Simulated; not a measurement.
# Ionising silicon step by step, Si to Si¹⁰⁺

Wanted: the ionisation ladder of silicon and its errors against NIST. Each value is a difference of total energies (Δ-SCF).

Program: a radial shooting solver on a logarithmic mesh, Libxc functionals. Level of theory: scalar-relativistic Kohn-Sham, r2SCAN, spin-polarised, spherical densities, finite nucleus; open shells are filled with parallel spins first. These are calculated values, not measurements, unless marked.

**Measured values to compare with.**

NIST Atomic Spectra Database reports: ionisation energy of Si 8.15168 eV; ionisation energy of Si⁺ 16.3458 eV; ionisation energy of Si²⁺ 33.493 eV; ionisation energy of Si³⁺ 45.1418 eV; ionisation energy of Si⁴⁺ 166.767 eV.

The runs below are set against these values where they give the same quantity.

## (1) The atom as given

| Property | Result |
| --- | --- |
| element | silicon (Z = 14) |
| charges | 0 to 10 |
| first configuration | [Ne] 3s2 3p2 |
| last configuration | [He] 2s2 |

Outer shells as boxes (Hund's rule):

Si
```
[Ne] core
3s [↑↓]
3p [↑ ][↑ ][  ]
```

Si¹⁰⁺
```
[He] core
2s [↑↓]
```

In the logs a row gives level, spin channel, occupation and eigenvalue; Etot, Ekin, Encl (electron-nucleus), Eh (Hartree) and Exc are energies, all in hartree; err is the last residual, it the number of iterations.

## (2) Si, [Ne] 3s2 3p2

The run's settings:

```text
Z 14
configuration [Ne] 3s2 3p2
relativity scalar-relativistic
functional r2scan,r2scan
spin polarised
nucleus finite rms 3.1224 fm
c 137.035999084
```

The log of the run:

```text
1s      1   1.0000         -66.04124235
2s      1   1.0000          -5.26701886
2p      1   3.0000          -3.58451203
3s      1   1.0000          -0.43962181
3p      1   2.0000          -0.17772546
1s      2   1.0000         -66.03381443
2s      2   1.0000          -5.26192508
2p      2   3.0000          -3.57515585
3s      2   1.0000          -0.35820784
3p      2   0.0000          -0.09766290
Etot -289.98053936625394
Ekin 290.71290630181306
Encl -692.2039408049882
Eh 132.32521883089817
Exc -20.814723693977
err 3.893584037671505e-07
it 17
```

3p up is the highest filled level (-4.836 eV).

Sizes of the orbitals, from the radial functions (bohr):

```
  level  occupation  energy (eV)     <r>  outermost maximum (interpolated)  90 % within  nodes
  2s up           1      -143.32  0.5654                             0.454        0.890      1
2s down           1      -143.18  0.5656                             0.454        0.890      1
  2p up           3      -97.540  0.5365                             0.388        0.900      0
2p down           3      -97.285  0.5365                             0.389        0.900      0
  3s up           1      -11.963   2.187                              1.80         3.33      2
3s down           1       -9.747   2.178                              1.78         3.33      2
  3p up           2       -4.836   2.725                              2.16         4.27      1
3p down           0       -2.658   2.719                              2.15         4.26      1
```

The radial density on a logarithmic grid:

```
r (bohr)  4πr²ρ (e/bohr)
 0.00458          0.4227
 0.00667          0.8424
 0.00972           1.635
  0.0141           3.051
  0.0206           5.384
  0.0300           8.757
  0.0437           12.67
  0.0637           15.52
  0.0927           15.22
   0.134           11.92
   0.195           9.668
   0.284           12.02
   0.414           14.38
   0.603           10.49
   0.878           4.084
    1.28           1.693
    1.86           1.875
    2.71           1.301
    3.95          0.4074
    5.71         0.05442
    8.31        0.002351
```

## (3) Si⁺, [Ne] 3s2 3p1

Input: that of step 2 with these lines changed.

```diff
@@ -1,3 +1,3 @@
 Z 14
-configuration [Ne] 3s2 3p2
+configuration [Ne] 3s2 3p1
 relativity scalar-relativistic
```

The log of the run:

```text
1s      1   1.0000         -66.40536181
2s      1   1.0000          -5.62450632
2p      1   3.0000          -3.94171799
3s      1   1.0000          -0.73382254
3p      1   1.0000          -0.44736617
1s      2   1.0000         -66.40062716
2s      2   1.0000          -5.62113621
2p      2   3.0000          -3.93554736
3s      2   1.0000          -0.68072918
3p      2   0.0000          -0.39576090
Etot -289.6713689368102
Ekin 290.41835305982517
Encl -687.1531622436096
Eh 127.611524035125
Exc -20.548083788150798
err 5.038128471441163e-07
it 17
```

Ionisation energy of Si: 8.413 eV. Highest occupied level: 3p up at -12.173 eV.

## (4) Si²⁺, [Ne] 3s2

Input: that of step 3 with these lines changed.

```diff
@@ -1,3 +1,3 @@
 Z 14
-configuration [Ne] 3s2 3p1
+configuration [Ne] 3s2
 relativity scalar-relativistic
```

The log of the run:

```text
1s      1   1.0000         -66.85298670
2s      1   1.0000          -6.05783219
2p      1   3.0000          -4.37434701
3s      1   1.0000          -1.05538310
1s      2   1.0000         -66.85298670
2s      2   1.0000          -6.05783219
2p      2   3.0000          -4.37434701
3s      2   1.0000          -1.05538310
Etot -289.0766716089055
Ekin 289.8442538919121
Encl -680.9377314173533
Eh 122.2793856239966
Exc -20.262579707460883
err 4.1488462079025246e-07
it 14
```

Removing an electron from Si⁺ costs 16.183 eV. Highest occupied level: 3s at -28.718 eV.

## (5) Si³⁺, [Ne] 3s1

Input: that of step 4 with these lines changed.

```diff
@@ -1,3 +1,3 @@
 Z 14
-configuration [Ne] 3s2
+configuration [Ne] 3s1 3p0 4s0
 relativity scalar-relativistic
```

The log of the run:

```text
1s      1   1.0000         -67.42878170
2s      1   1.0000          -6.60976427
2p      1   3.0000          -4.92788566
3s      1   1.0000          -1.49413293
3p      1   0.0000          -1.15433092
4s      1   0.0000          -0.51781023
1s      2   1.0000         -67.42161504
2s      2   1.0000          -6.60264309
2p      2   3.0000          -4.91757412
3s      2   0.0000          -1.30676718
3p      2   0.0000          -1.00823006
4s      2   0.0000          -0.58258117
Etot -287.8663379891816
Ekin 288.6599195825413
Encl -672.610877925741
Eh 116.0507745740228
Exc -19.966154220004768
err 3.0366714452325633e-07
it 18
```

E(Si³⁺) − E(Si²⁺) = 32.935 eV. The top filled level is 3s up, -40.657 eV.

## (6) Si⁴⁺, [Ne]

Input: that of step 5 with these lines changed.

```diff
@@ -1,3 +1,3 @@
 Z 14
-configuration [Ne] 3s1 3p0 4s0
+configuration [Ne]
 relativity scalar-relativistic
```

The log of the run:

```text
1s      1   1.0000         -68.06467561
2s      1   1.0000          -7.21255915
2p      1   3.0000          -5.52929475
1s      2   1.0000         -68.06467561
2s      2   1.0000          -7.21255915
2p      2   3.0000          -5.52929475
Etot -286.20872736614444
Ekin 287.0137225471737
Encl -663.2130011498493
Eh 109.63759913881597
Exc -19.64704790228481
err 1.2141267692783894e-06
it 12
```

Removing an electron from Si³⁺ costs 45.106 eV. 2p is the highest filled level (-150.46 eV).

## (7) Si⁵⁺, [He] 2s2 2p5

Input: that of step 6 with these lines changed.

```diff
@@ -1,3 +1,3 @@
 Z 14
-configuration [Ne]
+configuration [He] 2s2 2p5
 relativity scalar-relativistic
```

The log of the run:

```text
1s      1   1.0000         -69.96921393
2s      1   1.0000          -8.68174239
2p      1   3.0000          -7.05512616
1s      2   1.0000         -69.88719022
2s      2   1.0000          -8.53287793
2p      2   2.0000          -6.87975498
Etot -280.0104607237959
Ekin 280.85158276332743
Encl -637.2306360839557
Eh 94.66720909254721
Exc -18.298616495714818
err 8.815867602453375e-07
it 14
```

E(Si⁵⁺) − E(Si⁴⁺) = 168.66 eV. Highest occupied level: 2p down at -187.21 eV.

## (8) Si⁶⁺, [He] 2s2 2p4

Input: that of step 7 with these lines changed.

```diff
@@ -1,3 +1,3 @@
 Z 14
-configuration [He] 2s2 2p5
+configuration [He] 2s2 2p4
 relativity scalar-relativistic
```

The log of the run:

```text
1s      1   1.0000         -72.04010093
2s      1   1.0000         -10.24363459
2p      1   3.0000          -8.69435502
1s      2   1.0000         -71.85374719
2s      2   1.0000          -9.89995952
2p      2   1.0000          -8.28269691
Etot -272.4325150812788
Ekin 273.31670296053153
Encl -608.9220345479646
Eh 80.18671063365457
Exc -17.013894127500308
err 1.229701328926824e-06
it 13
```

Removing an electron from Si⁵⁺ costs 206.21 eV. Highest occupied level: 2p down at -225.38 eV.

## (9) Si⁷⁺, [He] 2s2 2p3

Input: that of step 8 with these lines changed.

```diff
@@ -1,3 +1,3 @@
 Z 14
-configuration [He] 2s2 2p4
+configuration [He] 2s2 2p3
 relativity scalar-relativistic
```

The log of the run:

```text
1s      1   1.0000         -74.26767809
2s      1   1.0000         -11.89261967
2p      1   3.0000         -10.44105939
1s      2   1.0000         -73.94745123
2s      2   1.0000         -11.26054827
2p      2   0.0000          -9.69665010
Etot -263.4435563312939
Ekin 264.38042296632483
Encl -578.4024322461084
Eh 66.46574427847462
Exc -15.887291329984894
err 6.511906829056865e-07
it 13
```

Removing an electron from Si⁶⁺ costs 244.60 eV. 2p up is the highest filled level (-284.12 eV).

## (10) Si⁸⁺, [He] 2s2 2p2

Input: that of step 9 with these lines changed.

```diff
@@ -1,3 +1,3 @@
 Z 14
-configuration [He] 2s2 2p3
+configuration [He] 2s2 2p2 3s0 3p0
 relativity scalar-relativistic
```

The log of the run:

```text
1s      1   1.0000         -76.62557211
2s      1   1.0000         -13.48974843
2p      1   2.0000         -12.12529598
3s      1   0.0000          -4.67991092
3p      1   0.0000          -4.30005496
1s      2   1.0000         -76.38222387
2s      2   1.0000         -13.00395155
2p      2   0.0000         -11.54819496
3s      2   0.0000          -4.35063810
3p      2   0.0000          -3.94792034
Etot -252.16573353659632
Ekin 253.11744632498392
Encl -544.6113191664081
Eh 53.43877310274578
Exc -14.110633797917954
err 5.192130335481306e-07
it 13
```

Removing an electron from Si⁷⁺ costs 306.89 eV. Highest occupied level: 2p up at -329.95 eV.

## (11) Si⁹⁺, [He] 2s2 2p1

The run's settings:

```text
Z 14
configuration [He] 2s2 2p1 3s0 3p0
relativity scalar-relativistic
functional r2scan,r2scan
spin polarised
nucleus finite rms 3.1224 fm
c 137.035999084
```

The log of the run:

```text
1s      1   1.0000         -79.11666404
2s      1   1.0000         -15.12133557
2p      1   1.0000         -13.85004077
3s      1   0.0000          -5.49584825
3p      1   0.0000          -5.13782323
1s      2   1.0000         -78.97534840
2s      2   1.0000         -14.83059542
2p      2   0.0000         -13.50616312
3s      2   0.0000          -5.25641801
3p      2   0.0000          -4.88967657
Etot -239.180105226351
Ekin 240.14815508881668
Encl -508.54012771267764
Eh 41.647827530690606
Exc -12.43596013318066
err 1.231720524527656e-06
it 11
```

Ionisation energy of Si⁸⁺: 353.36 eV. The top filled level is 2p up, -376.88 eV.

## (12) Si¹⁰⁺, [He] 2s2

Input: that of step 11 with these lines changed.

```diff
@@ -1,3 +1,3 @@
 Z 14
-configuration [He] 2s2 2p1 3s0 3p0
+configuration [He] 2s2
 relativity scalar-relativistic
```

The log of the run:

```text
1s      1   1.0000         -81.71871725
2s      1   1.0000         -16.73515474
1s      2   1.0000         -81.71871725
2s      2   1.0000         -16.73515474
Etot -224.47091109776724
Ekin 225.4594125836231
Encl -470.288083071934
Eh 31.325091874300057
Exc -10.967332483756405
err 6.150598879013443e-07
it 11
```

Ionisation energy of Si⁹⁺: 400.26 eV. The top filled level is 2s, -455.39 eV.

## (13) What came out

```
species  configuration  Δ-SCF (eV)  −ε(HOMO) (eV)           NIST (eV)  error (%)
     Si   [Ne] 3s2 3p2       8.413          4.836        8.152 (exp.)       +3.2
    Si⁺   [Ne] 3s2 3p1      16.183         12.173       16.346 (exp.)       -1.0
   Si²⁺       [Ne] 3s2      32.935         28.718       33.493 (exp.)       -1.7
   Si³⁺       [Ne] 3s1      45.106         40.657       45.142 (exp.)       -0.1
   Si⁴⁺           [Ne]      168.66         150.46       166.77 (exp.)       +1.1
   Si⁵⁺   [He] 2s2 2p5      206.21         187.21  205.28 (semi-emp.)       +0.5
   Si⁶⁺   [He] 2s2 2p4      244.60         225.38  246.57 (semi-emp.)       -0.8
   Si⁷⁺   [He] 2s2 2p3      306.89         284.12  303.59 (semi-emp.)       +1.1
   Si⁸⁺   [He] 2s2 2p2      353.36         329.95   351.3 (semi-emp.)       +0.6
   Si⁹⁺   [He] 2s2 2p1      400.26         376.88  401.38 (semi-emp.)       -0.3
```

What this shows: Reference values: NIST Atomic Spectra Database (exp. measured, semi-emp. semi-empirical, theory a theoretical value adopted there). The steepest step, after dividing by the final charge, comes at Si⁴⁺ in [Ne], where the value goes from 45.106 to 168.66 eV. There the highest level belongs to another shell. Against the measured or semi-empirical entries the Δ-SCF values err by +0.3 % on average (signed), at worst +3.2 % (Si). Minus the highest eigenvalue gives 57 to 94 % of the Δ-SCF value along the ladder. Open shells are spherical and high-spin; term and fine-structure splittings are not resolved.

Time and hardware: 11 timed runs behind this took 0.08 to 5.5 s of wall time each (median 0.12 s), on one thread (processor not recorded).
